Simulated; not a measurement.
# MnSe (Fm-3m): Heisenberg exchange couplings in Python

Wanted for MnSe (Fm-3m): the Heisenberg exchange couplings.

The COD entry's cell or inner coordinates are ideal or old and differ from later refinements, so a difference from it is no clean test against experiment.

All numbers are computed with an electronic-structure code, driven from Python. Level of theory: DFT PBEsol, plane waves, PAW.

### Step 1. The structure

It takes space group Fm-3m (No. 225, cubic). The conventional cell has a = 5.440 Å, b = 5.440 Å, c = 5.440 Å, α = 90.00°, β = 90.00°, γ = 90.00°. Around Mn (site symmetry m-3m) lie 6 Se at 2.72 Å. Se (site symmetry m-3m) has 6 Mn at 2.72 Å as nearest neighbours.

The script holds or builds the structure itself.

### Step 2. The script

File mnse.py:

```python
"""Heisenberg exchange couplings of MnSe."""

import dft as az
import numpy as np

KSPACING = 0.27
SMEARING = "fermi_dirac"
FUNCTIONAL = "pbesol"


def main() -> None:
    vectors = np.array([
        [0.0, 2.72, 2.72],
        [2.72, 0.0, 2.72],
        [2.72, 2.72, 0.0],
    ])
    crystal = (
        az.Lattice.of(vectors)
        .atom("Mn", (0.0, 0.0, 0.0))
        .atom("Se", (0.5, 0.5, 0.5))
        .moments(Mn=4)
    )

    model = crystal.calculation()
    model = model.kpoints(spacing=KSPACING)
    model = model.occupations(SMEARING, width=100 * az.meV)
    model = model.spin(az.SpinTreatment.COLLINEAR)
    model = model.functional(FUNCTIONAL)
    model = model.basis(21 * az.Ha).eigenstates(nscf_kmesh=(7, 7, 7))
    model = model.exchange_couplings(magnetic=["Mn"])
    couplings = model.run(threads=1).exchange_couplings().to_plain()
    for atom in couplings["atoms"]:
        print(atom["site"]["symbol"], atom["role"], "moment", round(atom["moment_mub"], 3), "muB")
    shells = {}
    for pair in couplings["pairs"]:
        key = (pair["site"], pair["partner"], round(float(np.linalg.norm(pair["displacement_ang"])), 2))
        shells.setdefault(key, []).append(1000 * pair["coupling_ev"])
    print("site partner distance (A)  count  mean J (meV)")
    for (i, j, d), values in sorted(shells.items(), key=lambda item: item[0][2])[:10]:
        print(f"{i:4d} {j:7d} {d:12.2f} {len(values):6d} {np.mean(values):13.3f}")
    print("mean-field order:", couplings["mean_field_order"])


if __name__ == "__main__":
    main()
```

### Step 3. What the engine is handed

The package turns the script's settings into the engine's input:

```yaml
crystal:
  lattice:
    - [0.0, 2.72, 2.72]
    - [2.72, 0.0, 2.72]
    - [2.72, 2.72, 0.0]
  atoms:
    - { symbol: Mn, position: [0.0, 0.0, 0.0] }
    - { symbol: Se, position: [0.5, 0.5, 0.5] }
basis:
  ecutwfc: 571.4391111657479
kpoints:
  mp_grid:
    kspacing: 0.27
hamiltonian:
  xc: pbesol
magnetization:
  spin_polarized: true
  per_species:
    Mn: 4.0
scf:
  occupations:
    method: fermi_dirac
    width: 0.1
output:
  eigenstates:
    nscf_kmesh:
      grid: [7, 7, 7]
    exchange_couplings:
      magnetic:
        - { species: Mn }
```

### Step 4. Running it

Command:

```
$ python mnse.py
```

Log:

```text
Mn magnetic moment 4.616 muB
Se relaxed moment 0.026 muB
site partner distance (A)  count  mean J (meV)
   0       0         3.85     12         1.464
   0       0         5.44      6        -3.617
   0       0         6.66     24        -0.186
   0       0         7.69     12         0.581
   0       0         8.60     24        -0.467
   0       0         9.42      8        -0.011
   0       0        10.18     48        -0.007
   0       0        10.88      6        -1.087
   0       0        11.54     36         0.014
   0       0        12.16     24        -0.127
mean-field order: {'temperature_k': 230.07815792918964, 'q_frac': [0.0, 0.0, 0.2857142857142857]}
```

Run time: 51 s. Hardware: 1 thread of Arm Neoverse V2, shared host; peak memory 1.4 GiB.

Lines on the test bed's own set-up are left out of the output.

### Step 5. What the engine kept of the run

The report of the run holds:

```tsv
item	value
SCF cycles in all	11
k-points solved	29
plane waves	1243
bands	22
valence electrons	31
free energy (eV)	-9293.38037
Fermi level (eV)	11.019
```

### Step 6. Outcome

| quantity | value |
| --- | --- |
| free energy | -9293.3804 eV (-4646.6902 eV/atom) |
| gap on the mesh | none |
| moment, net / absolute | 4.67 / 4.67 μB per cell |

The mesh shows no gap. Caveats:
- The mesh is modest for a metal, so energies can be off by several to tens of meV an atom and pressures by half a GPa or more; differences at equal mesh fare better.
- With one magnetic atom the cell can hold only ferromagnetic order.
- Of the deposited cell: the entry's cell lengths or inner coordinates differ somewhat from later room-temperature determinations.
- Without a Hubbard U or exact exchange, semilocal functionals often make such 3d compounds metallic or too weakly gapped.
- Couplings oscillate with the k-mesh and hold for small turns from this magnetic state; mean-field temperatures overestimate ordering, and where the couplings favour a wavevector other than zero the state started from isn't the stable order.
